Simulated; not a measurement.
# Zn4SiN: from a guess to a relaxed structure, part 2 of 3

The task: take a trial cell of Zn4SiN to zero force and stress.

DFT PBE, scalar-relativistic, plane waves, PAW. Earlier steps stand in the parts before.

**5. Final relaxation**

The end of the coarse run is made exact in the group found at a tolerance of 0.06 Å and reduced to its primitive cell.

The input, input.yaml:

```yaml
crystal:
  lattice:
    - [0.0, 3.5311123112, 3.5311123112]
    - [3.5311123112, 0.0, 3.5311123112]
    - [3.5311123112, 3.5311123112, 0.0]
  atoms:
    - { symbol: Zn, position: [0.625088326, 0.625088326, 0.124735022] }
    - { symbol: Zn, position: [0.625088326, 0.124735022, 0.625088326] }
    - { symbol: Zn, position: [0.124735022, 0.625088326, 0.625088326] }
    - { symbol: Zn, position: [0.625088326, 0.625088326, 0.625088326] }
    - { symbol: Si, position: [0.25, 0.25, 0.25] }
    - { symbol: "N", position: [0.0, 0.0, 0.0], spin: 1.27 }
basis:
  ecutwfc: 420
kpoints:
  mp_grid: { grid: [10, 10, 10] }
hamiltonian:
  xc: pbe
scf:
  occupations: { method: gaussian, width: 0.1 }
output:
  forces: true
  stress: true
  eigenvalues: true
  populations: true
magnetization:
  spin_polarized: true
relax:
  adjacent_minimum: "off"
  f_tol: 0.01
  max_steps: 80
  cell: { stress_tol: 0.05 }
```

Started as:

```console
$ dft run input.yaml --threads 1 --pin off --max-ram 2560MiB --backend cpu --events-out ev --progress --plain --runs-dir out
```

The program printed:

```text
Warning: RAYON_NUM_THREADS=1 ignored (pool sized by the plan → 1); use --threads N
Engine: dft, x86_64-unknown-linux-gnu
Pseudopotentials: kind: paw
Pseudopotential: Zn, paw, valence charge 12, recommended cutoff 420 eV (normal), Zn.paw
Pseudopotential: Si, paw, valence charge 4, recommended cutoff 420 eV (normal), Si.paw
Pseudopotential: N, paw, valence charge 5, recommended cutoff 420 eV (normal), N.paw
Functional definition: PBE
  parameter kappa = 0.804
  parameter beta = 0.06672455060314922
  exchange = pbe_x(kappa = kappa, mu = beta*pi^2/3)
  correlation = pbe_c(beta = beta)
Crystal: 6 atoms, lattice volume = 88.057 Å³
Basis set: ecut = 420 eV, 1759 PW (Γ), exchange–correlation on 72×72×72 points (8 copies of the dense FFT grid, shifted against one another)
Bands: 36, of which v1, the nominal top of the filled ones, is band 29 counted from 1 (28 counted from 0)
Symmetry: 24 space group operations
Space group: F-43m (ITA 216), of the structure as read, at distance tolerance 4.4e-5 Å
Magnetic group: BNS 216.74 (UNI 1576), of the structure as read, at distance tolerance 4.4e-5 Å
k-points: 47 of 1000 (time reversal used)
Non-local potential: Zn, projectors of the file, l = 0: 2, l = 1: 2, l = 2: 3, l = 3: 1
Non-local potential: Si, projectors of the file, l = 0: 2, l = 1: 2, l = 2: 2
Non-local potential: N, projectors of the file, l = 0: 2, l = 1: 2, l = 2: 1
PAW form: soft (Blöchl's): semilocal exchange-correlation on the pseudo side does not see the compensation charge
PAW one-centre angular grid: Zn, 590 points (default); XC on 64 Gauss nodes
PAW one-centre angular grid: Si, 110 points (default); XC on 64 Gauss nodes
PAW one-centre angular grid: N, 110 points (default); XC on 64 Gauss nodes
Starting moments: Σ|m| = 1.27 μB on 1 of 6 sites
Initial wavefunctions: pseudopotential atomic-orbital guess
Functional: x = pbe(κ = 0.804, μ = 0.2195149727645171), c = pbe(β = 0.06672455060314922)
SCF iter   1: F=—  HF=-14290.964871 eV  |F-HF|=—  |Δ(HF+E_count)|=         —  Δρ=2.94e-2 (↑2.94e-2 ↓2.28e-2)  dr2=3.31e0  dr2_m=1.27e-2  M=1.061 μB ∫|m|=1.224 μB  β_m=0.30  ethr=3.10e-3  ⟨swp⟩=7.1  Hψ=14659  notcnv=0
preconditioner: auto → Kerker (q_TF=auto, 2.538 Å⁻¹)  [metal: Δε(μ)=0.016 eV  Ē_g=10.118 eV  σ=0.100 eV  W_gap=0.09  n_scr=26 (ndim 8)  ℏωp=29.9 eV  f_vac=0.000  D(μ)=2.47/eV (n_scr^D=14)]
spin=Collinear: Kerker preconditioning applied to the charge; magnetization (m = ρ↑ − ρ↓) channel mixes plain (no charge-response kernel on spin).
SCF iter   2: F=—  HF=-14290.593625 eV  |F-HF|=—  |Δ(HF+E_count)|=   3.71e-1  Δρ=1.06e-2 (↑1.06e-2 ↓9.92e-3)  dr2=3.27e-1  dr2_m=3.34e-3  M=1.130 μB ∫|m|=1.307 μB  β_m=0.30  ethr=3.10e-3  ⟨swp⟩=2.0  Hψ=4770  notcnv=0  defer=87
SCF iter   3: F=—  HF=-14290.575642 eV  |F-HF|=—  |Δ(HF+E_count)|=   1.80e-2  Δρ=8.03e-3 (↑8.03e-3 ↓7.05e-3)  dr2=1.59e-1  dr2_m=2.35e-3  M=1.121 μB ∫|m|=1.312 μB  β_m=0.30  ethr=5.74e-4  ⟨swp⟩=1.0  Hψ=3285  notcnv=0  defer=136
SCF iter   4: F=—  HF=-14290.551687 eV  |F-HF|=—  |Δ(HF+E_count)|=   2.40e-2  Δρ=1.71e-3 (↑1.44e-3 ↓1.71e-3)  dr2=2.12e-3  dr2_m=1.26e-3  M=1.116 μB ∫|m|=1.313 μB  β_m=0.30  ethr=2.78e-4  ⟨swp⟩=2.1  Hψ=4611  notcnv=0  defer=136
SCF iter   5: F=—  HF=-14290.552811 eV  |F-HF|=—  |Δ(HF+E_count)|=   1.12e-3  Δρ=1.39e-3 (↑1.23e-3 ↓1.39e-3)  dr2=1.32e-3  dr2_m=7.75e-4  M=1.115 μB ∫|m|=1.320 μB  β_m=0.30  ethr=3.73e-6  ⟨swp⟩=2.0  Hψ=5860  notcnv=0  defer=136
SCF iter   6: F=—  HF=-14290.555009 eV  |F-HF|=—  |Δ(HF+E_count)|=   2.20e-3  Δρ=9.19e-4 (↑9.19e-4 ↓9.17e-4)  dr2=7.53e-4  dr2_m=4.75e-4  M=1.115 μB ∫|m|=1.328 μB  β_m=1.00  ethr=2.32e-6  ⟨swp⟩=2.0  Hψ=5926  notcnv=0  defer=136
SCF iter   7: F=—  HF=-14290.555931 eV  |F-HF|=—  |Δ(HF+E_count)|=   9.22e-4  Δρ=4.82e-4 (↑4.82e-4 ↓3.70e-4)  dr2=2.26e-4  dr2_m=5.40e-5  M=1.115 μB ∫|m|=1.346 μB  β_m=1.00  ethr=1.32e-6  ⟨swp⟩=2.0  Hψ=6023  notcnv=0  defer=136
SCF iter   8: F=—  HF=-14290.556124 eV  |F-HF|=—  |Δ(HF+E_count)|=   1.94e-4  Δρ=5.40e-4 (↑3.72e-4 ↓5.40e-4)  dr2=1.11e-3  dr2_m=7.79e-6  M=1.117 μB ∫|m|=1.354 μB  β_m=1.00  ethr=3.97e-7  ⟨swp⟩=2.0  Hψ=5945  notcnv=0  defer=136
SCF iter   9: F=—  HF=-14290.556076 eV  |F-HF|=—  |Δ(HF+E_count)|=   4.85e-5  Δρ=1.26e-4 (↑6.81e-5 ↓1.26e-4)  dr2=2.04e-5  dr2_m=4.61e-6  M=1.117 μB ∫|m|=1.357 μB  β_m=1.00  ethr=3.97e-7  ⟨swp⟩=2.0  Hψ=5970  notcnv=0  defer=136
SCF iter  10: F=—  HF=-14290.556137 eV  |F-HF|=—  |Δ(HF+E_count)|=   6.12e-5  Δρ=8.68e-5 (↑6.13e-5 ↓8.68e-5)  dr2=1.06e-5  dr2_m=1.42e-6  M=1.117 μB ∫|m|=1.359 μB  β_m=0.30  ethr=3.59e-8  ⟨swp⟩=2.9  Hψ=6132  notcnv=0  defer=146
Mixer restart at iter 10: flushing history
spin-set hold released at iteration 10 (site moments contracting): the magnetisation degrees of freedom join the quasi-Newton model from the next iteration; the mixer history was flushed
SCF iter  11: F=—  HF=-14290.556191 eV  |F-HF|=—  |Δ(HF+E_count)|=   5.37e-5  Δρ=7.23e-5 (↑7.23e-5 ↓7.13e-5)  dr2=5.32e-6  dr2_m=1.50e-6  M=1.117 μB ∫|m|=1.359 μB  β_m=0.65  ethr=1.85e-8  ⟨swp⟩=3.0  Hψ=5792  notcnv=0  defer=146
SCF iter  12: F=—  HF=-14290.556251 eV  |F-HF|=—  |Δ(HF+E_count)|=   6.02e-5  Δρ=9.02e-5 (↑3.17e-5 ↓9.02e-5)  dr2=2.19e-5  dr2_m=7.69e-7  M=1.118 μB ∫|m|=1.362 μB  β_m=0.56  ethr=9.33e-9  ⟨swp⟩=2.0  Hψ=6008  notcnv=0  defer=146
SCF iter  13: F=—  HF=-14290.556248 eV  |F-HF|=—  |Δ(HF+E_count)|=   2.98e-6  Δρ=3.22e-5 (↑3.22e-5 ↓2.91e-5)  dr2=5.78e-7  dr2_m=5.94e-7  M=1.118 μB ∫|m|=1.362 μB  β_m=0.78  ethr=9.33e-9  ⟨swp⟩=2.0  Hψ=5931  notcnv=0  defer=146
SCF iter  14: F=—  HF=-14290.556249 eV  |F-HF|=—  |Δ(HF+E_count)|=   4.98e-7  Δρ=1.53e-5 (↑1.27e-5 ↓1.53e-5)  dr2=2.02e-7  dr2_m=1.11e-7  M=1.119 μB ∫|m|=1.362 μB  β_m=0.89  ethr=1.01e-9  ⟨swp⟩=2.0  Hψ=5987  notcnv=0  defer=146
SCF iter  15: F=—  HF=-14290.556249 eV  |F-HF|=—  |Δ(HF+E_count)|=   1.39e-7  Δρ=1.06e-5 (↑5.70e-6 ↓1.06e-5)  dr2=1.45e-7  dr2_m=2.43e-8  M=1.119 μB ∫|m|=1.363 μB  β_m=0.79  ethr=1.75e-10  ⟨swp⟩=9.0  Hψ=14435  notcnv=0
SCF iter  16: F=—  HF=-14290.556249 eV  |F-HF|=—  |Δ(HF+E_count)|=   3.07e-8  Δρ=3.55e-6 (↑3.55e-6 ↓3.52e-6)  dr2=2.55e-8  dr2_m=3.69e-9  M=1.119 μB ∫|m|=1.363 μB  β_m=0.72  ethr=1.75e-10  ⟨swp⟩=2.1  Hψ=12451  notcnv=0
SCF iter  17: F=-14290.556249 eV  HF=-14290.556249 eV  |F-HF|=5.20e-10  |Δ(HF+E_count)|=   5.47e-9  Δρ=7.47e-7 (↑6.08e-7 ↓7.47e-7)  dr2=1.32e-9  dr2_m=1.90e-10  M=1.119 μB ∫|m|=1.363 μB  ethr=4.47e-11  ⟨swp⟩=3.1  Hψ=9235  notcnv=0
SCF 1 converged in 17 iterations: F = -14290.556249 eV  dr2 = 1.32e-9
relax step   1: F+E_penalty+E_count = -14290.55624864 eV  Δ(F+E_penalty+E_count) = +0.000e0 eV  max|allowed force component| = 1.424e-2 eV/Å  Δτ_max = 0.0000 Å  P = +0.224 GPa  Ω = 88.057 Å³  (17 SCF iters, dr2 threshold 1.00e-7 eV, accepted)
[... 16 lines left out ...]
relax step   2: F+E_penalty+E_count = -14290.55623003 eV  Δ(F+E_penalty+E_count) = +1.861e-5 eV  max|allowed force component| = 6.166e-3 eV/Å  Δτ_max = 0.0005 Å  P = +0.076 GPa  Ω = 88.222 Å³  energy of the carried Pulay correction = -2.086e-4 eV  (7 SCF iters, dr2 threshold 1.26e-7 eV, accepted)
[... 11 lines left out ...]
relax step   3: F+E_penalty+E_count = -14290.55615177 eV  Δ(F+E_penalty+E_count) = +7.826e-5 eV  max|allowed force component| = 1.124e-4 eV/Å  Δτ_max = 0.0004 Å  P = +0.000 GPa  Ω = 88.306 Å³  energy of the carried Pulay correction = -3.154e-4 eV  (6 SCF iters, dr2 threshold 1.44e-8 eV, accepted)
[... 12 lines left out ...]
relax step   4: F+E_penalty+E_count = -14290.55643587 eV  Δ(F+E_penalty+E_count) = -2.841e-4 eV  max|allowed force component| = 1.161e-4 eV/Å  Δτ_max = 0.0000 Å  P = +0.003 GPa  Ω = 88.306 Å³  stress off target by 2.87e-3 GPa  SCF on the basis re-selected at this cell (its energy is not comparable with the rows above)  (6 SCF iters)
basis re-selected at this cell: Δ(F+E_penalty+E_count) = -2.841e-4 eV, ΔP = +0.003 GPa vs the last step (what re-selecting the basis moved, of the pressure what is left beyond the Pulay correction that the steps carried, after the strain that the cell walked since its last selection, with what the two solves' SCF thresholds leave and, on support functions, any second-order correction that the steps lacked; it is no measure of the basis error at this ecutwfc). This SCF's stress stands 2.87e-3 GPa from its target on what of the cell is left free (relax.cell.stress_tol is 5.00e-2 GPa) and its largest allowed force component is 1.16e-4 eV/Å (relax.f_tol is 1.00e-2 eV/Å): within both
SCF converged after 6 iterations
Magnetization: 1.1218 μB (29.0609 up, 27.9391 down)
Absolute magnetization: 1.3719 μB (∫|ρ↑−ρ↓|, with the PAW one-centre terms)
Spin contamination: 0.1163 ħ² per cell (⟨S²⟩ above its minimum at these occupations)
Per-site moments (μB) at R_I (Å): [(-0.0042656340729978, 1.0295957361303363), (-0.004265634072997407, 1.029595736130336), (-0.004265634072997418, 1.029595736130336), (-0.004265634072997467, 1.029595736130336), (0.03739640126207048, 1.2090155591148992), (1.1084523321541757, 1.2087310134293572)]
Free energy (F): -14290.556436 eV
Harris-Foulkes:  -14290.556436 eV  (|F-HF|=2.18e-11)
Internal energy: -14290.549929 eV  (E = F + TS)
E sigma→0 (E₀):  -14290.553183 eV
Entropy (-TS):   -0.006507 eV (-1.084 meV/atom)
Fermi energy:    9.631029 eV
--- Per-component energies (eV) ---
  E_band       = 153.220954
  E_kinetic    = 681.977880
  E_local      = -7302.540779  (includes V_loc(G=0)·N_el)
  E_nonlocal   = 2516.735522
  E_hartree    = 3086.428115
  E_xc         = -662.827151
  E_vxc        = -329.078204  (∫ρ·V_xc dr)
  E_paw        = -7937.383349  (= ΣΔE_a)
  E_vpaw       = -1586.728485  (= ΣTr[D̂ρ^β])
  E_aug_tail   = -0.001177  (compensation charges beyond the density's cutoff)
  E_ewald      = -4672.938990
  E_smearing   = -0.006507  (= −TS)
  E_closure    = -0.000000  (closes the sum)
  Σ components = -14290.556436   (vs F -14290.556436, Δ=0.00e0)
--- Forces (eV/Å), atoms counted from 1 ---
  atom   1  Zn    -0.00011613    -0.00011613     0.00011613
  atom   2  Zn    -0.00011613     0.00011613    -0.00011613
  atom   3  Zn     0.00011613    -0.00011613    -0.00011613
  atom   4  Zn     0.00011613     0.00011613     0.00011613
  atom   5  Si    -0.00000000     0.00000000     0.00000000
  atom   6  N     -0.00000000    -0.00000000    -0.00000000
  max |Σ_I F_I| component: 1.22e-16 eV/Å
--- Stress (GPa, compression-positive) ---
        0.002873      -0.000000      -0.000000
       -0.000000       0.002873      -0.000000
       -0.000000       0.000000       0.002873
  P = ⅓ Tr σ = 0.0029 GPa (0.029 kbar)
--- Band table (eV; the first three rows and the last of 94) ---
  k-point 0 ↑: bands = ["-4.1264", "-0.4832", "0.9193", "0.9824", "0.9824", "0.9824", "1.3029", "1.3029", "1.4776", "1.4776", "1.4776", "2.2452", "2.2452", "2.2452", "2.2898", "2.2898", "2.3060", "2.3060", "2.3060", "2.7452", "2.7452", "2.7452", "6.3007", "6.8050", "6.8050", "6.8050", "7.6575", "8.0464", "8.0464", "8.0464", "11.1734", "11.1734", "11.1734", "11.5278", "11.5278", "14.9201"]
[... 3 lines left out ...]
--- Relaxed structure (3 steps of the walk, 3 accepted, 1 SCFs on fresh bases) ---
  F+E_penalty+E_count = -14290.55643587 eV   max|allowed force component| = 1.161e-4 eV/Å   (the final SCF, on the basis selected at the relaxed cell)
  cell:  # Å, volume = 88.3062 Å³
    - [1.7579033513489784e-33, 3.534438101247611, 3.534438101247611]
    - [3.534438101247611, 5.6049092361851485e-34, 3.534438101247611]
    - [3.534438101247611, 3.534438101247611, 8.152595252632943e-34]
  atoms:
    - { symbol: Zn, position: [0.6251618244424286, 0.6251618244424286, 0.12451452667271434] }
    - { symbol: Zn, position: [0.6251618244424286, 0.12451452667271434, 0.6251618244424285] }
    - { symbol: Zn, position: [0.12451452667271434, 0.6251618244424286, 0.6251618244424285] }
    - { symbol: Zn, position: [0.6251618244424286, 0.6251618244424286, 0.6251618244424286] }
    - { symbol: Si, position: [0.25, 0.25, 0.25] }
    - { symbol: N, position: [6.396722411937275e-22, -1.9190167235804828e-21, 1.9190167235824215e-21] }
--- Löwdin populations: 6 sites ---
  site symbol       q [e]    m [muB]
     0     Zn     11.1322    -0.0111
     1     Zn     11.1322    -0.0111
     2     Zn     11.1322    -0.0111
     3     Zn     11.1322    -0.0111
     4     Si      5.1524     0.0750
     5      N      5.9362     1.1737
  spilling = 0.024253 (of n_electrons = 57.000000)
```

Run time: 70 s. Hardware: 1 thread of Intel Xeon 6975P-C (Granite Rapids), shared host; peak memory 0.56 GiB.

Step by step:

```
step  E - E(step 1) (eV/cell)  largest force component (eV/Å)  pressure (GPa)  volume (Å³)
   1                   0.0000                          0.0142            0.22        88.06
   2                   0.0000                          0.0062            0.08        88.22
   3                   0.0001                          0.0001            0.00        88.31
   4                  -0.0002                          0.0001            0.00        88.31
```

Step 1 is the start. Step 4 repeats the geometry before it on a plane-wave basis chosen anew for that cell, so its energy need not be comparable with the rows above.

Lengths and angles in the start's conventional setting:

|  | before | after | change |
| --- | --- | --- | --- |
| a (Å) | 7.062 | 7.069 | +0.1 % |
| b (Å) | 7.062 | 7.069 | +0.1 % |
| c (Å) | 7.062 | 7.069 | +0.1 % |
| volume (Å³/atom) | 14.68 | 14.72 | +0.3 % |
| shortest distance (Å) | 2.495 | 2.496 | 0.0 % |
| space group (0.01 Å) | F-43m | F-43m | same |

The run keeps the 24 symmetry operations of the start, so it could not have lowered the symmetry.

By site:

| atom | moment in the atom's sphere (μB) | Löwdin electrons |
| --- | --- | --- |
| Zn1 | 0.00 | 11.13 |
| Zn2 | 0.00 | 11.13 |
| Zn3 | 0.00 | 11.13 |
| Zn4 | 0.00 | 11.13 |
| Si5 | 0.04 | 5.15 |
| N6 | 1.11 | 5.94 |

The Löwdin counts miss 1.38 of the 57 electrons, which the atomic orbitals do not span, so they are no charges.

(Part 2 of 3 ends here.)
